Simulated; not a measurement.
# Bi2Te3 (R-3m): optical spectrum, by script

Aim: an optical spectrum, for Bi2Te3 (R-3m), run from a script.

All numbers are computed with an electronic-structure code, driven from Python. Level of theory: DFT PBE, plane waves, PAW.

## 1. The system

Symmetry: R-3m, No. 166, trigonal system. Conventional cell: a = 4.386 Å, b = 4.386 Å, c = 30.497 Å, α = 90.00°, β = 90.00°, γ = 120.00°. Around Bi (site symmetry 3m) lie 6 Te at 3.07 to 3.25 Å. Te (site symmetry -3m) is surrounded by 6 Bi at 3.25 Å. Te (site symmetry 3m) is surrounded by 3 Bi at 3.07 Å.

The script holds or builds the structure itself.

## 2. The code

Contents of optics_bi2te3.py:

```python
"""Dielectric function of Bi2Te3 against photon energy."""

import warnings

import dft
import numpy as np
from pymatgen.core import Lattice, Structure
from pymatgen.io.ase import AseAtomsAdaptor


def main() -> None:
    warnings.simplefilter("ignore", dft.DeckWarning)

    pmg_structure = Structure(
        Lattice([[2.193, 1.26612914, 10.16566667], [-2.193, 1.26612914, 10.16566667], [0.0, -2.53225828, 10.16566667]]),
        ["Bi", "Bi", "Te", "Te", "Te"],
        [
            [0.4, 0.4, 0.4],
            [0.6, 0.6, 0.6],
            [0.0, 0.0, 0.0],
            [0.2095, 0.2095, 0.2095],
            [0.7905, 0.7905, 0.7905],
        ],
    )
    xtal = dft.Crystal.from_ase(AseAtomsAdaptor.get_atoms(pmg_structure))

    calc = (
        xtal.calculation()
        .occupations(dft.OccupationsMethod.FIXED)
        .kpoints(6)
        .optics(energy_step=0.1, nscf_kmesh=(7, 7, 7), scissors=1.5, spectra_wanted_up_to=10)
    )
    result = calc.run(threads=1, backend="cpu")
    spectra = result.optics()
    energy, filling = np.asarray(spectra.photon_energy_ev), spectra.band_filling
    gapped = filling.kind == "insulating"
    eps1 = np.asarray(filling.eps1 if gapped else filling.eps1_interband)[:3].mean(axis=0)
    eps2 = np.asarray(filling.eps2 if gapped else filling.eps2_interband)[:3].mean(axis=0)
    print("filling:", filling.kind, "- valid up to", round(spectra.valid_up_to_ev, 2), "eV,", spectra.n_bands, "bands")
    top = min(8, spectra.valid_up_to_ev)
    # mean of xx, yy and zz; between bands only where the bands are partly filled
    print("E (eV)    eps1      eps2")
    for e in np.arange(0.5, top + 0.01, 0.5):
        print(f"{e:5.1f} {np.interp(e, energy, eps1):9.3f} {np.interp(e, energy, eps2):9.3f}")
    if gapped:
        print("eps_inf, bands beyond those summed included:", np.round(filling.eps_inf[:3], 3))
    print("f-sum electrons:", np.round(filling.get("f_sum_n_eff"), 3))


if __name__ == "__main__":
    main()
```

## 3. The calls as engine input

The engine receives this input:

```yaml
crystal:
  lattice:
    - [2.193, 1.26612914, 10.16566667]
    - [-2.193, 1.26612914, 10.16566667]
    - [0.0, -2.53225828, 10.16566667]
  atoms:
    - { symbol: Bi, position: [0.4, 0.4, 0.4] }
    - { symbol: Bi, position: [0.6000000000000001, 0.6, 0.6000000000000001] }
    - { symbol: Te, position: [0.0, 0.0, 0.0] }
    - { symbol: Te, position: [0.2095, 0.2095, 0.20949999999999996] }
    - { symbol: Te, position: [0.7905, 0.7905, 0.7904999999999999] }
kpoints:
  mp_grid:
    grid: [6, 6, 6]
scf:
  occupations:
    method: fixed
output:
  optics:
    de: 0.1
    scissors: 1.5
    nscf_kmesh:
      grid: [7, 7, 7]
    bands:
      spectra_wanted_up_to: 10.0
```

## 4. The run

The run is started by

```
$ python optics_bi2te3.py
```

Without the output at hand: what should come out? Wanted: free energy; gap on the mesh; spectrum valid up to.

**Answer**, as computed:

| quantity | value |
| --- | --- |
| free energy | -45734.1087 eV (-9146.8217 eV/atom) |
| gap on the mesh | 0.29 eV |
| spectrum valid up to | 15.91 eV |

What this shows: The spectrum is that of independent particles, from transitions between bands: no excitons. The input shifts the empty bands up by 1.5 eV (scissors), which sets the onset. The bands solved make it valid up to 15.91 eV only. On the mesh the gap is 0.29 eV; the true edges may lie between its points. A measured gap of Bi2Te3 is 0.14 eV (indirect; 300 K; ceramic; “Metavalently bonded tellurides: the essence of improved thermoelectric performance in elemental Te”, 2024, pmc:11014947); the calculated 0.29 eV misses it by +108.5 %. 2 values of this kind are on record (0.14 to 0.17 eV); this one was drawn at random. No excitons or temperature enter the calculation. Reading the output:
- The empty bands are shifted up by the scissors value typed.
- Averages over directions belong to no single polarisation, least of all in layered crystals.
- Spin-orbit coupling, which matters for elements this heavy, is left out.
- No functional is typed, so the default, PBE, holds.
- Independent-particle spectra on Kohn-Sham bands hold no excitons.

**Sources of the measured values.**

“Metavalently bonded tellurides: the essence of improved thermoelectric performance in elemental Te”, 2024, pmc:11014947 reports, for a ceramic of Bi2Te3 at 300 K: band gap 0.14 eV (indirect).

Run times: two timed runs behind this (inputs of 5 atoms) took 17 min of wall time each, on one thread of Arm Neoverse V1. The hosts were shared, so the times are rough. The program was a development build.
